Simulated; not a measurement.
# SiGe: energy landscapes

Aim: for SiGe, get the zone-centre phonons and trace the energy along mode 4.

Program: an electronic-structure code. Level of theory: DFT r2SCAN, scalar-relativistic, plane waves, PAW. These are calculated values, not measurements.

### Step 1. The system as given

Symmetry: P6_3mc, No. 186, hexagonal system. The conventional cell has a = 3.904 Å, b = 3.904 Å, c = 6.451 Å, α = 90.00°, β = 90.00°, γ = 120.00°. Si (site symmetry 3m) has 4 Ge at 2.40 to 2.41 Å in its first shell of neighbours. Ge (site symmetry 3m) has 4 Si at 2.40 to 2.41 Å in its first shell of neighbours.

Coordinates:

```xyz
4
Lattice="3.9045 0.0000 0.0000 -1.9522 3.3814 0.0000 0.0000 0.0000 6.4508" Properties=species:S:1:pos:R:3 pbc="T T T"
Si    1.9522    1.1271    5.6419
Si    0.0000    2.2542    2.4165
Ge    1.9522    1.1271    3.2279
Ge    0.0000    2.2542    0.0025
```

It goes back to an entry of the Materials Project, which need not be the stable form.

The cell is taken as given, not relaxed at this level.

### Step 2. The reference cell

The reference gives a free energy of -9883.8355 eV, pressure 0.03 GPa, largest force 0.017 eV/Å and gap on the mesh 0.66 eV. It was computed beforehand with the settings of the runs below.

### Step 3. Normal modes

File input.yaml:

```yaml
crystal:
  lattice:
    - [3.9044512986, 0.0, 0.0]
    - [-1.9522256493, 3.3813540124, 0.0]
    - [0.0, 0.0, 6.450783]
  atoms:
    - { symbol: Si, position: [0.6666666667, 0.3333333333, 0.874607] }
    - { symbol: Si, position: [0.3333333333, 0.6666666667, 0.374607] }
    - { symbol: Ge, position: [0.6666666667, 0.3333333333, 0.500392] }
    - { symbol: Ge, position: [0.3333333333, 0.6666666667, 0.000392] }
basis:
  ecutwfc: 500
kpoints:
  mp_grid: { grid: [12, 12, 4] }
hamiltonian:
  xc: r2scan
scf:
  occupations: { method: gaussian, width: 0.05 }
output:
  eigenvalues: true
phonons:
  method: fd
  supercell: [1, 1, 1]
  amplitude: 0.02
  eigenvectors: true
  dielectric: false
```

Command:

```
$ dft run input.yaml --threads 2 --pin off --max-ram 5120MiB --backend cpu --events-out ev --progress --plain --runs-dir out
```

The log of the run, cut to the lines that bear on the results:

```text
Warning: RAYON_NUM_THREADS=2 ignored (pool sized by the plan → 2); use --threads N
[...]
Pseudopotentials: kind: paw
Pseudopotential: Si, paw, valence charge 4, recommended cutoff 500 eV (meta_gga), Si.paw
Pseudopotential: Ge, paw, valence charge 14, recommended cutoff 500 eV (meta_gga), Ge.paw
Functional definition: r2SCAN
[...]
Crystal: 4 atoms, lattice volume = 85.165 Å³
Basis set: ecut = 500 eV, 2153 PW (Γ), exchange–correlation on 150×150×240 points (125 copies of the dense FFT grid, shifted against one another)
Bands: 22, of which v1, the nominal top of the filled ones, is band 18 counted from 1 (17 counted from 0)
Symmetry: 12 space group operations
k-points: 57 of 576 (time reversal used)
[...]
SCF iter   1: F=—  HF=-9883.817069 eV  |F-HF|=—  |Δ(HF+E_count)|=         —  Δρ=5.62e-3  dr2=2.56e-2  dr2_τ=1.58e-2  ethr=1.77e-3  ⟨swp⟩=6.1  Hψ=6049  notcnv=0
[...]
Symmetry: 2 space group operations
[...]
SCF iter   6: F=-9883.833085 eV  HF=-9883.833085 eV  |F-HF|=1.82e-12  |Δ(HF+E_count)|=  4.73e-11  Δρ=9.30e-8  dr2=1.02e-11  dr2_τ=7.66e-14  ethr=1.00e-12  ⟨swp⟩=4.0  Hψ=13119  notcnv=0
[...]
SCF converged after 2 iterations
Free energy (F): -9883.835474 eV
[...]
E sigma→0 (E₀):  -9883.835474 eV
Fermi energy:    7.900714 eV
[...]
--- Forces (eV/Å), atoms counted from 1 ---
  atom   1  Si     0.00000000    -0.00000000    -0.01731049
  atom   2  Si    -0.00000000     0.00000000    -0.01731049
  atom   3  Ge     0.00000000    -0.00000000     0.01731007
  atom   4  Ge    -0.00000000     0.00000000     0.01731007
[...]
--- Band table (eV; the first three rows and the last of 57) ---
  k-point 0: bands = ["-17.5718", "-17.5718", "-17.5684", "-17.5684", "-17.5652", "-17.5652", "-17.5384", "-17.5384", "-17.5341", "-17.5341", "-5.6122", "-3.3584", "-0.1728", "5.9119", "5.9119", "7.2519", "7.5708", "7.5708", "8.3540", "9.5131", "9.8073", "9.8073"]
[...]
--- Phonons: 4 displaced members + reference (amplitude 0.02 Å, Σ member SCF iterations 28) ---
  symmetry images taken by strict's conditions (phonons.symmetry_images: auto; settled by no image being taken that strict refuses)
  ASR residual: 3.723e-3 → 0.000e0 eV/Å²; symmetrization residual: 3.801e-3 eV/Å²
  largest component of a force at the reference: 1.7e-2 eV/Å
  ASR residual per site (eV/Å²): 3.72e-3 3.72e-3 3.72e-3 3.72e-3
  Γ frequencies (cm⁻¹): 0.00 0.00 0.00 78.12 78.12 237.20 392.98 399.63 399.63 412.07 412.55 412.55
  density of states and harmonic sums: on the 18×18×10 q-mesh, interpolated from the force constants of a 1×1×1 supercell (no non-analytic term)
  largest difference from the sums on the solved wave vectors: F 3.13e-1 eV, S 5.72e-4 and C_V 2.58e-4 eV/K
[...]
```

Run time: 99 s. Hardware: 2 threads of AMD EPYC 7R32 (Zen 2), shared host; peak memory 0.9 GiB.

Wavenumbers in cm⁻¹, from the file of eigenvectors (i: imaginary; no LO–TO term): 1: 0, 2: 0, 3: 0, 4: 78, 5: 78, 6: 237, 7: 393, 8: 400, 9: 400, 10: 412, 11: 413, 12: 413. Three modes near zero are the rigid translations.

### Step 4. The scan: a frozen normal mode

Mode 4 of the phonon run on this cell, counted from the lowest, is frozen in: each atom moves by x times its row below, so x is the largest displacement.

```
atom      ux     uy     uz
 Si1   0.942  0.000  0.000
 Si2  -0.942  0.000  0.000
 Ge3  -1.000  0.000  0.000
 Ge4   1.000  0.000  0.000
```

### Step 5. Point x = -0.300 Å

File input.yaml:

```yaml
crystal:
  lattice:
    - [3.9044512986, 0.0, 0.0]
    - [-1.9522256493, 3.3813540124, 0.0]
    - [0.0, 0.0, 6.450783]
  atoms:
    - { symbol: Si, position: [0.5943182677, 0.3333333333, 0.874607] }
    - { symbol: Si, position: [0.4056817323, 0.6666666667, 0.374607] }
    - { symbol: Ge, position: [0.7435020469, 0.3333333333, 0.500392] }
    - { symbol: Ge, position: [0.2564979531, 0.6666666667, 0.000392] }
basis:
  ecutwfc: 500
kpoints:
  mp_grid: { grid: [12, 12, 4] }
hamiltonian:
  xc: r2scan
scf:
  occupations: { method: gaussian, width: 0.05 }
output:
  forces: true
  stress: true
  eigenvalues: true
  write_density: true
  write_potential: true
  elf: true
  volumetric_format: npy
```

Command:

```
$ dft run input.yaml --threads 2 --pin off --max-ram 5120MiB --backend cpu --events-out ev --progress --plain --runs-dir out
```

The log of the run, cut to the lines that bear on the results:

```text
Warning: RAYON_NUM_THREADS=2 ignored (pool sized by the plan → 2); use --threads N
[...]
Pseudopotentials: kind: paw
Pseudopotential: Si, paw, valence charge 4, recommended cutoff 500 eV (meta_gga), Si.paw
Pseudopotential: Ge, paw, valence charge 14, recommended cutoff 500 eV (meta_gga), Ge.paw
Functional definition: r2SCAN
[...]
Crystal: 4 atoms, lattice volume = 85.165 Å³
Basis set: ecut = 500 eV, 2153 PW (Γ), exchange–correlation on 120×120×192 points (64 copies of the dense FFT grid, shifted against one another)
Bands: 22, of which v1, the nominal top of the filled ones, is band 18 counted from 1 (17 counted from 0)
Symmetry: 2 space group operations
Space group: P21 (ITA 4), of the structure as read, at distance tolerance 4.4e-5 Å
k-points: 222 of 576 (time reversal used)
[...]
SCF iter   1: F=—  HF=-9883.592968 eV  |F-HF|=—  |Δ(HF+E_count)|=         —  Δρ=5.80e-3  dr2=2.73e-2  dr2_τ=1.47e-2  ethr=1.77e-3  ⟨swp⟩=6.1  Hψ=23758  notcnv=0
[...]
SCF iter   6: F=-9883.609651 eV  HF=-9883.609651 eV  |F-HF|=1.68e-8  |Δ(HF+E_count)|=   3.17e-7  Δρ=8.89e-6  dr2=8.63e-8  dr2_τ=2.14e-9  ethr=2.78e-10  ⟨swp⟩=7.5  Hψ=34940  notcnv=0
[...]
SCF converged after 6 iterations
Free energy (F): -9883.609651 eV
[...]
E sigma→0 (E₀):  -9883.609651 eV
Fermi energy:    7.906162 eV
[...]
--- Forces (eV/Å), atoms counted from 1 ---
  atom   1  Si     0.25178781    -0.03756860    -0.35493460
  atom   2  Si    -0.25178781     0.03756860    -0.35493460
  atom   3  Ge    -0.58643655    -0.04443525     0.35493668
  atom   4  Ge     0.58643655     0.04443525     0.35493668
[...]
--- Stress (GPa, compression-positive) ---
       -0.832603       0.600666       0.000000
        0.600666       0.634474       0.000000
        0.000000       0.000000      -2.483408
  P = ⅓ Tr σ = -0.8938 GPa (-8.938 kbar)
--- Band table (eV; the first three rows and the last of 222) ---
[... band rows left out ...]
[...]
```

Wall time 38 s (2 threads of AMD EPYC 7R32 (Zen 2), shared host); peak memory 0.83 GiB.

Density in a lattice plane of the grid's cell (edges 3.90 and 6.45 Å, at 0.333 of the third edge), which holds Si and Ge.

Ten even steps from ' ' (0.03 e/Å³) to '@' (36.90 e/Å³):
```
                            
                            
                            
                            
                            
                            
                            
                            
                  ..----    
                  ::@@%%..  
                  ..----    
                            
                            
                            
                            
                            
                            
                            
                            
                            
```
Columns run along the first of these edges and rows up along the second, over one cell in 14 and 20 even steps from the bottom left corner. Atoms in the plane (fractional): Si at (0.59, 0.87), Ge at (0.74, 0.50).

ELF in the same plane.

Ten even steps from ' ' (0.02) to '@' (0.90):
```
**==++**%%@@%%++::--**%%@@%%
**==++##%%@@##------==##%%##
==--==**%%%%**--==--::++##++
::..::==**##**++++++******==
..    ..==++##%%@@@@@@%%**--
::      ..==**%%@@@@@@%%##==
==::      ::++######**++++++
++==::....::==++==--------==
++**==::::--====--..    ..--
++##**====++**==::        --
**%%##****####++--..    ..==
######****##%%##==--::::--++
****++++++######++==----==++
--========++++++====--------
..----==------::......    ..
..--------::..              
::------::..            ..::
====------::::....::::--====
++========++++======++******
++====++######**==++##%%%%##
```
Columns run along the first of these edges and rows up along the second, over one cell in 14 and 20 even steps from the bottom left corner. Atoms in the plane (fractional): Si at (0.59, 0.87), Ge at (0.74, 0.50).

Both are smooth fields of the valence electrons: close to the nuclei they are not physical.

The highest ELF values outside the cores: 0.93 on the Si–Ge line, 0.9 Å from Si.

### Step 6. At x = 0.225 Å

File input.yaml:

```yaml
crystal:
  lattice:
    - [3.9044512986, 0.0, 0.0]
    - [-1.9522256493, 3.3813540124, 0.0]
    - [0.0, 0.0, 6.450783]
  atoms:
    - { symbol: Si, position: [0.7209279659, 0.3333333333, 0.874607] }
    - { symbol: Si, position: [0.2790720341, 0.6666666667, 0.374607] }
    - { symbol: Ge, position: [0.6090401315, 0.3333333333, 0.500392] }
    - { symbol: Ge, position: [0.3909598685, 0.6666666667, 0.000392] }
basis:
  ecutwfc: 500
kpoints:
  mp_grid: { grid: [12, 12, 4] }
hamiltonian:
  xc: r2scan
scf:
  occupations: { method: gaussian, width: 0.05 }
output:
  forces: true
  stress: true
  eigenvalues: true
  write_density: true
  write_potential: true
  elf: true
  volumetric_format: npy
```

Command:

```
$ dft run input.yaml --threads 2 --pin off --max-ram 5120MiB --backend cpu --events-out ev --progress --plain --runs-dir out
```

The log of the run, cut to the lines that bear on the results:

```text
[...]
SCF converged after 6 iterations
Free energy (F): -9883.714343 eV
[...]
E sigma→0 (E₀):  -9883.714343 eV
Fermi energy:    7.888547 eV
[...]
--- Forces (eV/Å), atoms counted from 1 ---
  atom   1  Si    -0.17103457    -0.02297531    -0.22821633
  atom   2  Si     0.17103457     0.02297531    -0.22821633
  atom   3  Ge     0.41517690    -0.02603438     0.22821623
  atom   4  Ge    -0.41517690     0.02603438     0.22821623
[...]
--- Stress (GPa, compression-positive) ---
       -0.426389      -0.440260       0.000000
       -0.440261       0.392556       0.000000
        0.000000       0.000000      -1.594861
  P = ⅓ Tr σ = -0.5429 GPa (-5.429 kbar)
--- Band table (eV; the first three rows and the last of 222) ---
  k-point 0: bands = ["-17.5863", "-17.5830", "-17.5778", "-17.5760", "-17.5728", "-17.5673", "-17.5498", "-17.5468", "-17.5465", "-17.5421", "-5.5848", "-3.3700", "-0.0613", "5.9131", "6.0364", "7.2136", "7.4224", "7.4787", "8.6244", "9.3788", "9.9310", "9.9977"]
[...]
```

It took 38 s on 2 threads of AMD EPYC 7R32 (Zen 2), shared host; peak memory 0.82 GiB.

Density in a lattice plane of the grid's cell (edges 3.90 and 6.45 Å, at 0.333 of the third edge), which holds Si and Ge.

Values in e/Å³, 12 rows by 8 columns:
```
 0.36  0.24  0.22  0.28  0.42  0.25  0.12  0.39
 0.26  0.14  0.11  0.18  0.33  0.24  0.13  0.32
 0.13  0.06  0.05  0.11  0.27  0.49  0.46  0.29
 0.08  0.04  0.05  0.14  0.33  0.48  0.43  0.21
 0.10  0.07  0.12  0.32  1.34  3.54  0.89  0.26
 0.18  0.16  0.24  0.57  7.35 40.25  2.99  0.40
 0.25  0.22  0.27  0.44  1.33  3.40  0.88  0.38
 0.19  0.18  0.18  0.20  0.23  0.22  0.23  0.20
 0.10  0.12  0.11  0.08  0.07  0.08  0.07  0.08
 0.08  0.10  0.10  0.08  0.05  0.04  0.04  0.05
 0.13  0.15  0.17  0.15  0.13  0.11  0.11  0.12
 0.27  0.25  0.26  0.27  0.31  0.35  0.30  0.31
```
Columns run along the first of these edges and rows up along the second, over one cell in 8 and 12 even steps from the bottom left corner. Atoms in the plane (fractional): Si at (0.72, 0.87), Ge at (0.61, 0.50).

ELF in the same plane.

Ten even steps from '0' (0.02) to '9' (0.90):
```
87545789742379
98645788534358
87534566424347
65312356655556
42100257999976
20000258999985
10002455667764
11124443333443
32346531001344
54567530000246
76678641001357
76678753223478
75556654334577
54444333334455
33432110011122
23432100000001
13333210000001
23334433322122
54444566654455
76444688864578
```
Columns run along the first of these edges and rows up along the second, over one cell in 14 and 20 even steps from the bottom left corner. Atoms in the plane (fractional): Si at (0.72, 0.87), Ge at (0.61, 0.50).

Both are smooth fields of the valence electrons: close to the nuclei they are not physical.

Outside the cores ELF peaks at 0.93 on the Si–Ge line, 1.0 Å from Si.

### Step 7. Point x = -0.150 Å

File input.yaml:

```yaml
crystal:
  lattice:
    - [3.9044512986, 0.0, 0.0]
    - [-1.9522256493, 3.3813540124, 0.0]
    - [0.0, 0.0, 6.450783]
  atoms:
    - { symbol: Si, position: [0.6304924672, 0.3333333333, 0.874607] }
    - { symbol: Si, position: [0.3695075328, 0.6666666667, 0.374607] }
    - { symbol: Ge, position: [0.7050843568, 0.3333333333, 0.500392] }
    - { symbol: Ge, position: [0.2949156432, 0.6666666667, 0.000392] }
basis:
  ecutwfc: 500
kpoints:
  mp_grid: { grid: [12, 12, 4] }
hamiltonian:
  xc: r2scan
scf:
  occupations: { method: gaussian, width: 0.05 }
output:
  forces: true
  stress: true
  eigenvalues: true
```

Command:

```
$ dft run input.yaml --threads 2 --pin off --max-ram 5120MiB --backend cpu --events-out ev --progress --plain --runs-dir out
```

The log of the run, cut to the lines that bear on the results:

```text
[...]
SCF converged after 6 iterations
Free energy (F): -9883.783938 eV
[...]
E sigma→0 (E₀):  -9883.783938 eV
Fermi energy:    7.894217 eV
[...]
--- Forces (eV/Å), atoms counted from 1 ---
  atom   1  Si     0.10202396    -0.01113501    -0.11843832
  atom   2  Si    -0.10202396     0.01113501    -0.11843832
  atom   3  Ge    -0.26095754    -0.01213390     0.11843596
  atom   4  Ge     0.26095754     0.01213390     0.11843596
[...]
--- Stress (GPa, compression-positive) ---
       -0.160790       0.286660       0.000000
        0.286661       0.198365       0.000000
        0.000000       0.000000      -0.764368
  P = ⅓ Tr σ = -0.2423 GPa (-2.423 kbar)
--- Band table (eV; the first three rows and the last of 222) ---
  k-point 0: bands = ["-17.5792", "-17.5773", "-17.5734", "-17.5709", "-17.5700", "-17.5652", "-17.5441", "-17.5422", "-17.5407", "-17.5373", "-5.5998", "-3.3638", "-0.1223", "5.8981", "5.9819", "7.3285", "7.3836", "7.5276", "8.5030", "9.4530", "9.8586", "9.8972"]
[...]
```

Wall time 31 s (2 threads of AMD EPYC 7R32 (Zen 2), shared host); peak memory 0.83 GiB.

### Step 8. At x = 0.075 Å

File input.yaml:

```yaml
crystal:
  lattice:
    - [3.9044512986, 0.0, 0.0]
    - [-1.9522256493, 3.3813540124, 0.0]
    - [0.0, 0.0, 6.450783]
  atoms:
    - { symbol: Si, position: [0.6847537664, 0.3333333333, 0.874607] }
    - { symbol: Si, position: [0.3152462336, 0.6666666667, 0.374607] }
    - { symbol: Ge, position: [0.6474578216, 0.3333333333, 0.500392] }
    - { symbol: Ge, position: [0.3525421784, 0.6666666667, 0.000392] }
basis:
  ecutwfc: 500
kpoints:
  mp_grid: { grid: [12, 12, 4] }
hamiltonian:
  xc: r2scan
scf:
  occupations: { method: gaussian, width: 0.05 }
output:
  forces: true
  stress: true
  eigenvalues: true
```

Command:

```
$ dft run input.yaml --threads 2 --pin off --max-ram 5120MiB --backend cpu --events-out ev --progress --plain --runs-dir out
```

The log of the run, cut to the lines that bear on the results:

```text
Warning: RAYON_NUM_THREADS=2 ignored (pool sized by the plan → 2); use --threads N
[...]
Pseudopotentials: kind: paw
Pseudopotential: Si, paw, valence charge 4, recommended cutoff 500 eV (meta_gga), Si.paw
Pseudopotential: Ge, paw, valence charge 14, recommended cutoff 500 eV (meta_gga), Ge.paw
Functional definition: r2SCAN
[...]
Crystal: 4 atoms, lattice volume = 85.165 Å³
Basis set: ecut = 500 eV, 2153 PW (Γ), exchange–correlation on 120×120×192 points (64 copies of the dense FFT grid, shifted against one another)
Bands: 22, of which v1, the nominal top of the filled ones, is band 18 counted from 1 (17 counted from 0)
Symmetry: 2 space group operations
Space group: P21 (ITA 4), of the structure as read, at distance tolerance 4.4e-5 Å
k-points: 222 of 576 (time reversal used)
[...]
SCF iter   1: F=—  HF=-9883.804771 eV  |F-HF|=—  |Δ(HF+E_count)|=         —  Δρ=5.63e-3  dr2=2.58e-2  dr2_τ=1.58e-2  ethr=1.77e-3  ⟨swp⟩=6.2  Hψ=23711  notcnv=0
[...]
SCF iter   6: F=-9883.822993 eV  HF=-9883.822993 eV  |F-HF|=8.17e-9  |Δ(HF+E_count)|=   1.68e-7  Δρ=6.13e-6  dr2=3.78e-8  dr2_τ=3.25e-10  ethr=2.78e-10  ⟨swp⟩=3.8  Hψ=23396  notcnv=0
[...]
SCF converged after 6 iterations
Free energy (F): -9883.822993 eV
[...]
E sigma→0 (E₀):  -9883.822993 eV
Fermi energy:    7.898464 eV
[...]
--- Forces (eV/Å), atoms counted from 1 ---
  atom   1  Si    -0.04644125    -0.00301526    -0.04379020
  atom   2  Si     0.04644125     0.00301526    -0.04379020
  atom   3  Ge     0.12461196    -0.00318918     0.04378946
  atom   4  Ge    -0.12461196     0.00318918     0.04378946
[...]
--- Stress (GPa, compression-positive) ---
       -0.017816      -0.140628       0.000000
       -0.140628       0.070843       0.000000
        0.000000       0.000000      -0.169916
  P = ⅓ Tr σ = -0.0390 GPa (-0.390 kbar)
--- Band table (eV; the first three rows and the last of 222) ---
[... band rows left out ...]
[...]
```

Run time: 30 s. Hardware: 2 threads of AMD EPYC 7R32 (Zen 2), shared host; peak memory 0.84 GiB.

### Step 9. x = 0.263 Å

File input.yaml:

```yaml
crystal:
  lattice:
    - [3.9044512986, 0.0, 0.0]
    - [-1.9522256493, 3.3813540124, 0.0]
    - [0.0, 0.0, 6.450783]
  atoms:
    - { symbol: Si, position: [0.7299715157, 0.3333333333, 0.874607] }
    - { symbol: Si, position: [0.2700284843, 0.6666666667, 0.374607] }
    - { symbol: Ge, position: [0.599435709, 0.3333333333, 0.500392] }
    - { symbol: Ge, position: [0.400564291, 0.6666666667, 0.000392] }
basis:
  ecutwfc: 500
kpoints:
  mp_grid: { grid: [12, 12, 4] }
hamiltonian:
  xc: r2scan
scf:
  occupations: { method: gaussian, width: 0.05 }
output:
  forces: true
  stress: true
  eigenvalues: true
```

Command:

```
$ dft run input.yaml --threads 2 --pin off --max-ram 5120MiB --backend cpu --events-out ev --progress --plain --runs-dir out
```

The log of the run, cut to the lines that bear on the results:

```text
[...]
SCF converged after 6 iterations
Free energy (F): -9883.666639 eV
[...]
E sigma→0 (E₀):  -9883.666639 eV
Fermi energy:    7.887069 eV
[...]
--- Forces (eV/Å), atoms counted from 1 ---
  atom   1  Si    -0.21027825    -0.02997225    -0.29070339
  atom   2  Si     0.21027825     0.02997225    -0.29070339
  atom   3  Ge     0.49900024    -0.03469213     0.29070326
  atom   4  Ge    -0.49900024     0.03469213     0.29070326
[...]
--- Stress (GPa, compression-positive) ---
       -0.611378      -0.519745       0.000000
       -0.519745       0.508820       0.000000
        0.000000       0.000000      -2.043443
  P = ⅓ Tr σ = -0.7153 GPa (-7.153 kbar)
--- Band table (eV; the first three rows and the last of 222) ---
  k-point 0: bands = ["-17.5906", "-17.5866", "-17.5806", "-17.5793", "-17.5748", "-17.5692", "-17.5533", "-17.5499", "-17.5497", "-17.5453", "-5.5756", "-3.3740", "-0.0231", "5.9259", "6.0681", "7.1226", "7.4494", "7.4822", "8.6834", "9.3310", "9.9780", "10.0604"]
[...]
```

It took 30 s on 2 threads of AMD EPYC 7R32 (Zen 2), shared host; peak memory 0.83 GiB.

(Part 1 of 2 ends here.)
